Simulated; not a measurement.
# GeH+ (singlet): one geometry, many settings

What do other methods and options give for GeH+ (singlet) at this geometry, and how long do they take?

Computed with an electronic-structure code, Gaussian basis. Level: the settings change from run to run.

11 further runs of the same task are left out: 2 that didn't finish, 9 set aside as unsound or not needed.

## 1. What is computed

The geometry is a PBE0/def2-TZVP stationary point (not a proven minimum) of the parent state, kept for this charge and spin. No spin-orbit coupling is included. The filled d shell of Ge may be among the frozen orbitals whatever the setting's name suggests; the logs give the count.

2 atoms, charge 1, spin multiplicity 1.

Atoms are counted from 1 here; the program's logs count them from 0.

Bond lengths: Ge1–H2 1.601 Å.

## 2. BCCD on UHF/6-31G

in.yaml

```yaml
crystal:
  periodic: [false, false, false]
  atoms:
    - {symbol: Ge, position_ang: [0.000000, 0.000000, 0.000000]}
    - {symbol: H, position_ang: [0.000000, 0.000000, 1.601240]}
basis:
  gaussian: {orbitals: 6-31G}
total_charge: 1
magnetization: {spin_polarized: true, initial_magnetization: 0}
correlation: {method: bccd, electrons: outside_noble_gas}
output: {forces: true}
```

On the command line:

```sh
dft run in.yaml --threads 1 --pin off --events-out ev --progress --plain --max-ram 2393MiB
```

Log (excerpt; [...] marks lines left out):

```text
Functional definition: HF
  name "HF"
  cite "Fock, Z. Phys. 61, 126 (1930) doi:10.1007/BF01340294"
  parent pbe
[...]
282 factors; integrals over basis functions are off by at most 6.0e-4 eV
[...]
mean field -56471.41328795 eV, -2075.2861606335 hartree, gradient 2.6e-6 eV, S^2 0.000000; 3 other end points of the search recorded, 0 dependent functions left out
determinant -56471.41328795 eV, -2075.2861606335 hartree, with singles and doubles -56472.80511878 eV, -2075.3373094729 hartree
determinant -56469.20318374 eV, -2075.2049408017 hartree, with singles and doubles -56470.24547848 eV, -2075.2432444269 hartree
14 core orbitals not correlated: weight in the atoms' cores, before any rotation towards them, 0.999 or more for the frozen orbitals, at most 0.000 for the correlated occupied ones
reference -56471.41328795 eV, -2075.2861606335 hartree; 2, 2 occupied and 15, 15 virtual orbitals, 282 factors
second order -0.91951083 eV of doubles, -0.00000000 eV of singles
cycle   1  -1.38858930 eV  change   -5.1e-2 eV  update   1.1e-2
[...]
cycle  10  -1.39267200 eV  change   -6.7e-8 eV  update   1.1e-7
[...]
Total energy: -56472.80595995 eV, -2075.3373403856 hartree
Atom 0 at     0.000000     0.000000     0.000000 Å, force     0.000000     0.000000    -0.359519 eV/Å
Atom 1 at     0.000000     0.000000     1.601240 Å, force    -0.000000    -0.000000     0.359519 eV/Å
Dipole moment:    -0.000000    -0.000000     0.061731 e Å
```

Run time: 0.57 s. Hardware: 1 thread of Intel Xeon 6975P-C, shared host.

From the report: ⟨S²⟩ of the determinant 0.000 (pure singlet: 0.00); correlation -1.3927 eV; largest double amplitude 0.09.

## 3. NEVPT4(SD)(4,3)/def2-SVP

in.yaml

```yaml
crystal:
  periodic: [false, false, false]
  atoms:
    - {symbol: Ge, position_ang: [0.000000, 0.000000, 0.000000]}
    - {symbol: H, position_ang: [0.000000, 0.000000, 1.601240]}
basis:
  gaussian: {orbitals: def2-SVP}
total_charge: 1
correlation: {method: fic_nevpt4_sd, electrons: valence, active_space: {window: {electrons: 4, orbitals: 3}, states: [{multiplicity: 1, weights: [1, 1]}]}}
```

Launched as before.

Log:

```text
Functional definition: HF
  name "HF"
  cite "Fock, Z. Phys. 61, 126 (1930) doi:10.1007/BF01340294"
  parent pbe
  exchange = exact_x
  correlation = 0
554 factors; integrals over basis functions are off by at most 1.1e-7 eV
mean field evaluation 1: about -56473.1515 eV, gradient 8.7e0 eV
mean field evaluation 2: about -56473.1513 eV, gradient 8.7e0 eV
mean field evaluation 4: about -56473.4643 eV, gradient 9.5e-1 eV
mean field evaluation 8: about -56473.4668 eV, gradient 2.6e-6 eV
mean field -56473.46682021 eV, -2075.3616265522 hartree, gradient 6.4e-7 eV, S^2 0.000000; 0 other end points of the search recorded, 0 dependent functions left out
reference -56473.46682021 eV, -2075.3616265522 hartree; 16, 16 occupied and 21, 21 virtual orbitals, 554 factors
state -56473.64893933 eV, -2075.3683193061 hartree
state -56470.05591036 eV, -2075.2362779270 hartree
state -56473.64893933 eV, -2075.3683193061 hartree; corrected -56478.70412506 eV, -2075.5540939554 hartree
state -56470.05591036 eV, -2075.2362779270 hartree; corrected -56475.48431781 eV, -2075.4357682214 hartree
Total energy: -56477.09422144 eV, -2075.4949310884 hartree
```

It took 0.66 s on 1 thread of Intel Xeon 6975P-C, shared host.

From the report: 5 determinants; active occupations (of the averaged states) 1.99, 1.49, 0.51.

## 4. HF/aug-cc-pVDZ

in.yaml

```yaml
crystal:
  periodic: [false, false, false]
  atoms:
    - {symbol: Ge, position_ang: [0.000000, 0.000000, 0.000000]}
    - {symbol: H, position_ang: [0.000000, 0.000000, 1.601240]}
basis:
  gaussian: {orbitals: aug-cc-pVDZ}
total_charge: 1
magnetization: {spin_polarized: false}
hamiltonian: {xc: hf}
accuracy: high
output: {forces: true, orbitals: {seedname: orbitals}}
```

The command is unchanged.

Log:

```text
Functional definition: HF
  name "HF"
  cite "Fock, Z. Phys. 61, 126 (1930) doi:10.1007/BF01340294"
  parent pbe
  exchange = exact_x
  correlation = 0
775 factors; integrals over basis functions are off by at most 4.4e-9 eV
mean field evaluation 1: about -56479.4957 eV, gradient 8.0e0 eV
mean field evaluation 2: about -56479.4981 eV, gradient 8.0e0 eV
mean field evaluation 4: about -56479.8460 eV, gradient 4.0e-1 eV
mean field evaluation 8: about -56479.8476 eV, gradient 2.0e-5 eV
mean field -56479.84759220 eV, -2075.5961155975 hartree, gradient 2.0e-8 eV, S^2 0.000000; 0 other end points of the search recorded, 0 dependent functions left out
the calculation of the forces begins
reference -56479.84759220 eV, -2075.5961155975 hartree; 16, 16 occupied and 29, 29 virtual orbitals, 775 factors
Total energy: -56479.84759220 eV, -2075.5961155975 hartree
Atom 0 at     0.000000     0.000000     0.000000 Å, force    -0.000000     0.000000     0.411356 eV/Å
Atom 1 at     0.000000     0.000000     1.601240 Å, force     0.000000    -0.000000    -0.411356 eV/Å
Dipole moment:    -0.000000     0.000000     0.090479 e Å
```

Run time: 0.81 s. Hardware: 1 thread of Intel Xeon 6975P-C, shared host.

## 5. CCSD on UHF/STO-3G

in.yaml

```yaml
crystal:
  periodic: [false, false, false]
  atoms:
    - {symbol: Ge, position_ang: [0.000000, 0.000000, 0.000000]}
    - {symbol: H, position_ang: [0.000000, 0.000000, 1.601240]}
basis:
  gaussian: {orbitals: STO-3G}
total_charge: 1
magnetization: {spin_polarized: true, initial_magnetization: 0}
correlation: {method: ccsd, electrons: outside_noble_gas}
scf: {omitted_lower_state_checks: [cluster_reference]}
```

The command is unchanged.

Log (excerpt; [...] marks lines left out):

```text
Functional definition: HF
  name "HF"
  cite "Fock, Z. Phys. 61, 126 (1930) doi:10.1007/BF01340294"
  parent pbe
[...]
182 factors; integrals over basis functions are off by at most 2.5e-5 eV
[...]
mean field -55839.25782230 eV, -2052.0548757611 hartree, gradient 2.0e-6 eV, S^2 0.000000; 2 other end points of the search recorded, 0 dependent functions left out
14 core orbitals not correlated: weight in the atoms' cores, before any rotation towards them, 0.982 or more for the frozen orbitals, at most 0.010 for the correlated occupied ones
reference -55839.25782230 eV, -2052.0548757611 hartree; 2, 2 occupied and 3, 3 virtual orbitals, 182 factors
second order -0.75815989 eV of doubles, -0.00000000 eV of singles
cycle   1  -1.04760615 eV  change   -2.9e-1 eV  update   6.1e-2
[...]
cycle   9  -1.25617853 eV  change   -1.5e-6 eV  update   2.6e-7
Total energy: -55840.51400083 eV, -2052.1010394706 hartree
Checks for a lower state left out: cluster_reference
```

It took 0.15 s on 1 thread of Intel Xeon 6975P-C, shared host.

From the report: ⟨S²⟩ of the determinant 0.000 (pure singlet: 0.00); correlation -1.2562 eV; T1 0.010; largest double amplitude 0.10.

## 6. HF/cc-pVDZ

in.yaml

```yaml
crystal:
  periodic: [false, false, false]
  atoms:
    - {symbol: Ge, position_ang: [0.000000, 0.000000, 0.000000]}
    - {symbol: H, position_ang: [0.000000, 0.000000, 1.601240]}
basis:
  gaussian: {orbitals: cc-pVDZ, fitting: {mean_field: def2-universal-jkfit}}
total_charge: 1
magnetization: {spin_polarized: false}
hamiltonian: {xc: hf}
output: {orbitals: {seedname: orbitals}}
```

Launched as before.

Log:

```text
Functional definition: HF
  name "HF"
  cite "Fock, Z. Phys. 61, 126 (1930) doi:10.1007/BF01340294"
  parent pbe
  exchange = exact_x
  correlation = 0
284 factors; integrals over basis functions are off by at most 4.4e-1 eV
mean field evaluation 1: about -56479.5133 eV, gradient 7.5e0 eV
mean field evaluation 2: about -56479.7996 eV, gradient 1.6e0 eV
mean field evaluation 4: about -56479.8155 eV, gradient 4.5e-2 eV
mean field -56479.81552076 eV, -2075.5949369940 hartree, gradient 1.3e-5 eV, S^2 0.000000; 0 other end points of the search recorded, 0 dependent functions left out
reference -56479.81552076 eV, -2075.5949369940 hartree; 16, 16 occupied and 16, 16 virtual orbitals, 284 factors
Total energy: -56479.81552076 eV, -2075.5949369940 hartree
```

Wall time 0.09 s (1 thread of Intel Xeon 6975P-C, shared host).

## 7. CCSD(T) on RHF/cc-pVTZ

in.yaml

```yaml
crystal:
  periodic: [false, false, false]
  atoms:
    - {symbol: Ge, position_ang: [0.000000, 0.000000, 0.000000]}
    - {symbol: H, position_ang: [0.000000, 0.000000, 1.601240]}
basis:
  gaussian: {orbitals: cc-pVTZ}
total_charge: 1
magnetization: {spin_polarized: false}
correlation: {method: ccsd_t, electrons: outside_noble_gas, diis_vectors: 12}
output: {forces: true}
```

Same command.

Log (excerpt; [...] marks lines left out):

```text
Functional definition: HF
  name "HF"
  cite "Fock, Z. Phys. 61, 126 (1930) doi:10.1007/BF01340294"
  parent pbe
[...]
358 factors; integrals over basis functions are off by at most 1.0e-3 eV
[...]
mean field -56481.74727508 eV, -2075.6659276557 hartree, gradient 2.3e-6 eV, S^2 0.000000; 0 other end points of the search recorded, 0 dependent functions left out
14 core orbitals not correlated: weight in the atoms' cores, before any rotation towards them, 1.000 or more for the frozen orbitals, at most 0.000 for the correlated occupied ones
reference -56481.74727508 eV, -2075.6659276557 hartree; 2, 2 occupied and 41, 41 virtual orbitals, 358 factors
second order -1.77246112 eV of doubles, -0.00000000 eV of singles
cycle   1  -2.12393829 eV  change   -3.5e-1 eV  update   5.6e-2
[...]
cycle   9  -2.31559397 eV  change    3.4e-6 eV  update   2.2e-6
perturbative correction -0.03700328 eV, -0.0013598454 hartree
[...]
Total energy: -56484.09987233 eV, -2075.7523840101 hartree
Atom 0 at     0.000000     0.000000     0.000000 Å, force     0.000000    -0.000000     0.199165 eV/Å
Atom 1 at     0.000000     0.000000     1.601240 Å, force     0.000000    -0.000000    -0.199165 eV/Å
Dipole moment:    -0.000000     0.000000     0.065885 e Å
```

Run time: 0.63 s. Hardware: 1 thread of Intel Xeon 6975P-C, shared host.

From the report: correlation -2.3526 eV; T1 0.010; largest double amplitude 0.07.

## 8. HF/def2-mTZVP

in.yaml

```yaml
crystal:
  periodic: [false, false, false]
  atoms:
    - {symbol: Ge, position_ang: [0.000000, 0.000000, 0.000000]}
    - {symbol: H, position_ang: [0.000000, 0.000000, 1.601240]}
basis:
  gaussian: {orbitals: def2-mTZVP}
total_charge: 1
magnetization: {spin_polarized: false}
hamiltonian: {xc: hf}
scf: {lower_state_search: full}
output: {orbitals: {seedname: orbitals}}
```

The command is unchanged.

Log:

```text
Functional definition: HF
  name "HF"
  cite "Fock, Z. Phys. 61, 126 (1930) doi:10.1007/BF01340294"
  parent pbe
  exchange = exact_x
  correlation = 0
375 factors; integrals over basis functions are off by at most 5.2e-4 eV
mean field evaluation 1: about -56480.2193 eV, gradient 9.2e0 eV
mean field evaluation 2: about -56480.2192 eV, gradient 9.2e0 eV
mean field evaluation 4: about -56480.5470 eV, gradient 1.2e0 eV
mean field evaluation 8: about -56480.5503 eV, gradient 1.1e-3 eV
mean field -56480.55032797 eV, -2075.6219406608 hartree, gradient 1.3e-5 eV, S^2 0.000000; 0 other end points of the search recorded, 0 dependent functions left out
reference -56480.55032797 eV, -2075.6219406608 hartree; 16, 16 occupied and 23, 23 virtual orbitals, 375 factors
Total energy: -56480.55032797 eV, -2075.6219406608 hartree
```

It took 0.15 s on 1 thread of Intel Xeon 6975P-C, shared host.

## 9. CCSD on UHF/cc-pVDZ

in.yaml

```yaml
crystal:
  periodic: [false, false, false]
  atoms:
    - {symbol: Ge, position_ang: [0.000000, 0.000000, 0.000000]}
    - {symbol: H, position_ang: [0.000000, 0.000000, 1.601240]}
basis:
  gaussian: {orbitals: cc-pVDZ}
total_charge: 1
magnetization: {spin_polarized: true, initial_magnetization: 0}
correlation: {method: ccsd, electrons: valence}
accuracy: high
```

Launched as before.

Log (excerpt; [...] marks lines left out):

```text
Functional definition: HF
  name "HF"
  cite "Fock, Z. Phys. 61, 126 (1930) doi:10.1007/BF01340294"
  parent pbe
[...]
574 factors; integrals over basis functions are off by at most 4.8e-9 eV
[...]
mean field -56479.81638173 eV, -2075.5949686339 hartree, gradient 1.7e-8 eV, S^2 0.000000; 3 other end points of the search recorded, 0 dependent functions left out
determinant -56479.81638173 eV, -2075.5949686339 hartree, with singles and doubles -56482.28255415 eV, -2075.6855987988 hartree
determinant -56477.60058660 eV, -2075.5135396648 hartree, with singles and doubles -56479.58645962 eV, -2075.5865191523 hartree
9 core orbitals not correlated: weight in the atoms' cores, before any rotation towards them, 1.000 or more for the frozen orbitals, at most 0.000 for the correlated occupied ones
reference -56479.81638173 eV, -2075.5949686339 hartree; 7, 7 occupied and 16, 16 virtual orbitals, 574 factors
second order -1.87316675 eV of doubles, -0.00000000 eV of singles
cycle   1  -2.46608729 eV  change    8.5e-5 eV  update   1.2e-4
[...]
cycle  13  -2.46602109 eV  change  -3.1e-10 eV  update   1.5e-9
Total energy: -56482.28240281 eV, -2075.6855932373 hartree
```

Wall time 0.9 s (1 thread of Intel Xeon 6975P-C, shared host).

From the report: ⟨S²⟩ of the determinant 0.000 (pure singlet: 0.00); correlation -2.4660 eV; T1 0.007; largest double amplitude 0.08.

## 10. CCSD on UHF/cc-pVTZ

in.yaml

```yaml
crystal:
  periodic: [false, false, false]
  atoms:
    - {symbol: Ge, position_ang: [0.000000, 0.000000, 0.000000]}
    - {symbol: H, position_ang: [0.000000, 0.000000, 1.601240]}
basis:
  gaussian: {orbitals: cc-pVTZ}
total_charge: 1
magnetization: {spin_polarized: true, initial_magnetization: 0}
correlation: {method: ccsd, electrons: outside_noble_gas}
output: {forces: true}
```

Same command.

Log (excerpt; [...] marks lines left out):

```text
Functional definition: HF
  name "HF"
  cite "Fock, Z. Phys. 61, 126 (1930) doi:10.1007/BF01340294"
  parent pbe
[...]
358 factors; integrals over basis functions are off by at most 1.0e-3 eV
[...]
mean field -56481.74727508 eV, -2075.6659276557 hartree, gradient 2.3e-6 eV, S^2 0.000000; 3 other end points of the search recorded, 0 dependent functions left out
determinant -56481.74727508 eV, -2075.6659276557 hartree, with singles and doubles -56484.13663303 eV, -2075.7537349409 hartree
determinant -56479.55206430 eV, -2075.5852551475 hartree, with singles and doubles -56481.37187900 eV, -2075.6521321044 hartree
14 core orbitals not correlated: weight in the atoms' cores, before any rotation towards them, 1.000 or more for the frozen orbitals, at most 0.000 for the correlated occupied ones
reference -56481.74727508 eV, -2075.6659276557 hartree; 2, 2 occupied and 41, 41 virtual orbitals, 358 factors
second order -1.77246111 eV of doubles, -0.00000000 eV of singles
cycle   1  -2.30879558 eV  change   -1.1e-1 eV  update   1.7e-2
[...]
cycle  11  -2.31559497 eV  change    1.0e-7 eV  update   1.0e-7
[...]
Total energy: -56484.06287004 eV, -2075.7510242011 hartree
Atom 0 at     0.000000     0.000000     0.000000 Å, force    -0.000000     0.000000     0.223792 eV/Å
Atom 1 at     0.000000     0.000000     1.601240 Å, force     0.000000     0.000000    -0.223792 eV/Å
Dipole moment:    -0.000000     0.000000     0.065750 e Å
```

Wall time 1.5 s (1 thread of Intel Xeon 6975P-C, shared host).

From the report: ⟨S²⟩ of the determinant 0.000 (pure singlet: 0.00); correlation -2.3156 eV; T1 0.010; largest double amplitude 0.07.

## 11. The runs in one table

Where basis and cores are those of an earlier FCI/cc-pVTZ run (-56484.1099 eV), and the state is the same kind, the miss against it is given.

| level | correlated | functions | energy (eV) | from FCI (meV) | time |
| --- | --- | --- | --- | --- | --- |
| BCCD on UHF/6-31G | outside noble gas | 31 | -56472.8060 |  | 0.57 s |
| NEVPT4(SD)(4,3)/def2-SVP (mean of several states) | valence | 37 | -56477.0942 |  | 0.66 s |
| HF/aug-cc-pVDZ |  | 45 | -56479.8476 |  | 0.81 s |
| CCSD on UHF/STO-3G | outside noble gas | 19 | -55840.5140 |  | 0.15 s |
| HF/cc-pVDZ |  | 32 | -56479.8155 |  | 0.09 s |
| CCSD(T) on RHF/cc-pVTZ | outside noble gas | 57 | -56484.0999 | 10.0 | 0.63 s |
| HF/def2-mTZVP |  | 39 | -56480.5503 |  | 0.15 s |
| CCSD on UHF/cc-pVDZ | valence | 32 | -56482.2824 |  | 0.9 s |
| CCSD on UHF/cc-pVTZ | outside noble gas | 57 | -56484.0629 | 47.0 | 1.5 s |

## 12. Summary of results

| quantity | value |
| --- | --- |
| runs | 9 |
| quickest | HF/cc-pVDZ, 0.09 s |
| slowest | CCSD on UHF/cc-pVTZ, 1.5 s |

Total energies in different bases, with other cores or another treatment of relativity can't be set against each other. CCSD on UHF/cc-pVTZ took 16 times as long as HF/cc-pVDZ; the jobs differ in more than the method. Among the correlated runs with a miss given, it spans +10 to +47 meV.
